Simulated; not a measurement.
# TiSi (Amm2): equation of state with a fit in Python

Where is the equilibrium volume of TiSi (Amm2), and how stiff is it? Aim: an equation of state with a fit, for TiSi (Amm2), run from a script.

Computed with an electronic-structure code, driven from Python. Level of theory: DFT r2SCAN, plane waves, PAW.

**1. The system**

Symmetry: Amm2, No. 38, orthorhombic system. The conventional cell has a = 3.799 Å, b = 3.613 Å, c = 4.279 Å, α = 90.00°, β = 90.00°, γ = 90.00°. Around Ti (site symmetry mm2) lie 8 Si at 2.62 to 2.90 Å and 4 Ti at 2.80 Å. Around Si (site symmetry mm2) lie 8 Ti at 2.62 to 2.90 Å.

No structure file is read: the coordinates are typed or built in the script.

**2. The code**

The input, tisi.py:

```python
# -*- coding: utf-8 -*-
"""Bulk modulus of TiSi from an E(V) curve."""

import dft as az
import numpy as np
from scipy.optimize import curve_fit

VECTORS = np.array([
    [3.798949, 0.0, 0.0],
    [0.0, 1.806697, 2.139481],
    [0.0, -1.806697, 2.139481],
])
SITES = [
    ("Ti", [0.0, 0.044836, 0.044836]),
    ("Si", [0.5, 0.556664, 0.556664]),
]


def crystal_on(cell):
    crystal = az.Crystal(lattice=az.Lattice.of(cell))
    for symbol, position in SITES:
        crystal = crystal.atom(symbol, position)
    return crystal

def vinet(v, e0, v0, b0, b1):
    eta = (v / v0) ** (1 / 3)
    return e0 + 2 * b0 * v0 / (b1 - 1) ** 2 * (2 - (5 + 3 * b1 * (eta - 1) - 3 * eta) * np.exp(-1.5 * (b1 - 1) * (eta - 1)))


def main():
    # uniform scaling of the cell
    volumes, energies = [], []
    for scale in np.linspace(0.88, 1.12, 7):
        cell = VECTORS * scale ** (1 / 3)
        base = (
            crystal_on(cell).calculation()
            .basis(19 * az.Ha)
            .functional("r2SCAN")
            .occupations("Fermi-Dirac", width=0.05)  # smearing steadies the SCF of a metal
            .kpoints(8, 10, 10)  # the mesh must be finer for metals
        )
        r = base.run(threads=1, backend="cpu").report
        volumes.append(abs(np.linalg.det(cell)) / len(SITES))
        energies.append(r["free_energy_ev"] / len(SITES))
        print(f"V = {volumes[-1]:8.4f} A^3/atom  F = {energies[-1]:.5f} eV/atom")

    guess = (min(energies), volumes[int(np.argmin(energies))], 0.5, 4.5)
    (e0, v0, b0, b1), _ = curve_fit(vinet, np.array(volumes), np.array(energies), p0=guess, maxfev=20000)
    print(f"Vinet fit: V0 = {v0:.4f} A^3/atom, B0 = {160.21766 * b0:.1f} GPa, B1 = {b1:.2f}")
    print("largest residual", round(1000 * float(np.abs(vinet(np.array(volumes), e0, v0, b0, b1) - energies).max()), 3), "meV/atom")


if __name__ == "__main__":
    main()
```

**3. What the engine is handed**

The package turns the script's settings into the engine's input (first run):

```yaml
crystal:
  lattice:
    - [3.6404719349137613, 0.0, 0.0]
    - [0.0, 1.7313287762991523, 2.0502303494417085]
    - [0.0, -1.7313287762991523, 2.0502303494417085]
  atoms:
    - { symbol: Ti, position: [0.0, 0.044836, 0.044836] }
    - { symbol: Si, position: [0.5, 0.556664, 0.556664] }
basis:
  ecutwfc: 517.016338673772
kpoints:
  mp_grid:
    grid: [8, 10, 10]
hamiltonian:
  xc: r2scan
scf:
  occupations:
    method: fermi_dirac
    width: 0.05
```

**4. Launch**

Started as:

```console
$ python tisi.py
```

Output:

```text
V =  12.9223 A^3/atom  F = -1572.16694 eV/atom
V =  13.5097 A^3/atom  F = -1572.22466 eV/atom
V =  14.0971 A^3/atom  F = -1572.25247 eV/atom
V =  14.6844 A^3/atom  F = -1572.25585 eV/atom
V =  15.2718 A^3/atom  F = -1572.23928 eV/atom
V =  15.8592 A^3/atom  F = -1572.20657 eV/atom
V =  16.4466 A^3/atom  F = -1572.16091 eV/atom
Vinet fit: V0 = 14.4764 A^3/atom, B0 = 143.2 GPa, B1 = 4.09
largest residual 0.053 meV/atom
```

It took 64 s on 1 thread of Intel Xeon Platinum 8375C at 2.90GHz (Ice Lake), shared host; peak memory 0.58 GiB.

**5. Inputs of later runs**

The engine's inputs for some of the other runs:

Run 2, against run 1:

```diff
@@ -3,3 +3,3 @@
-    - [3.6404719349137613, 0.0, 0.0]
-    - [0.0, 1.7313287762991523, 2.0502303494417085]
-    - [0.0, -1.7313287762991523, 2.0502303494417085]
+    - [3.694815348775297, 0.0, 0.0]
+    - [0.0, 1.7571733145631285, 2.0808353145075444]
+    - [0.0, -1.7571733145631285, 2.0808353145075444]
```

Run 4, against run 1:

```diff
@@ -3,3 +3,3 @@
-    - [3.6404719349137613, 0.0, 0.0]
-    - [0.0, 1.7313287762991523, 2.0502303494417085]
-    - [0.0, -1.7313287762991523, 2.0502303494417085]
+    - [3.798949, 0.0, 0.0]
+    - [0.0, 1.806697, 2.139481]
+    - [0.0, -1.806697, 2.139481]
```

Run 7, against run 1:

```diff
@@ -3,3 +3,3 @@
-    - [3.6404719349137613, 0.0, 0.0]
-    - [0.0, 1.7313287762991523, 2.0502303494417085]
-    - [0.0, -1.7313287762991523, 2.0502303494417085]
+    - [3.94520405514663, 0.0, 0.0]
+    - [0.0, 1.8762527032664167, 2.2218484947045005]
+    - [0.0, -1.8762527032664167, 2.2218484947045005]
```

**6. Run by run**

From the records of these 7 runs:

```
run  volume (Å³/atom)  energy from run 4 (meV/atom)  SCF cycles  CPU time (s)
  1            12.922                         88.91           7           6.5
  2            13.510                         31.19           7           7.3
  3            14.097                          3.38           7           8.7
  4            14.684                          0.00           7            11
  5            15.272                         16.56           7           9.6
  6            15.859                         49.28           7           9.8
  7            16.447                         94.94           7           9.3
```

Energies are free energies F = E - TS of the smeared occupations. 

**7. What came out**

```
                      quantity           value
                 runs compared               7
               range of energy  94.94 meV/atom
lowest point, volume (Å³/atom)          14.684
      equilibrium volume (fit)   14.48 Å³/atom
            bulk modulus (fit)         143 GPa
```

In words: A third-order Birch-Murnaghan fit through the 7 points (the script's own form differs a little) has its minimum at 14.48 Å³ an atom, 1.4 % below the typed cell, with a bulk modulus of 143 GPa. From that minimum the energy rises by 90.1 meV an atom on the compressed side and 96.2 meV on the expanded side. Notes:
- Shape and fractional positions are held along the curve, so the bulk modulus is an upper value where they are free to relax.
- This cell is a computed structure, which may not be the phase found in nature.
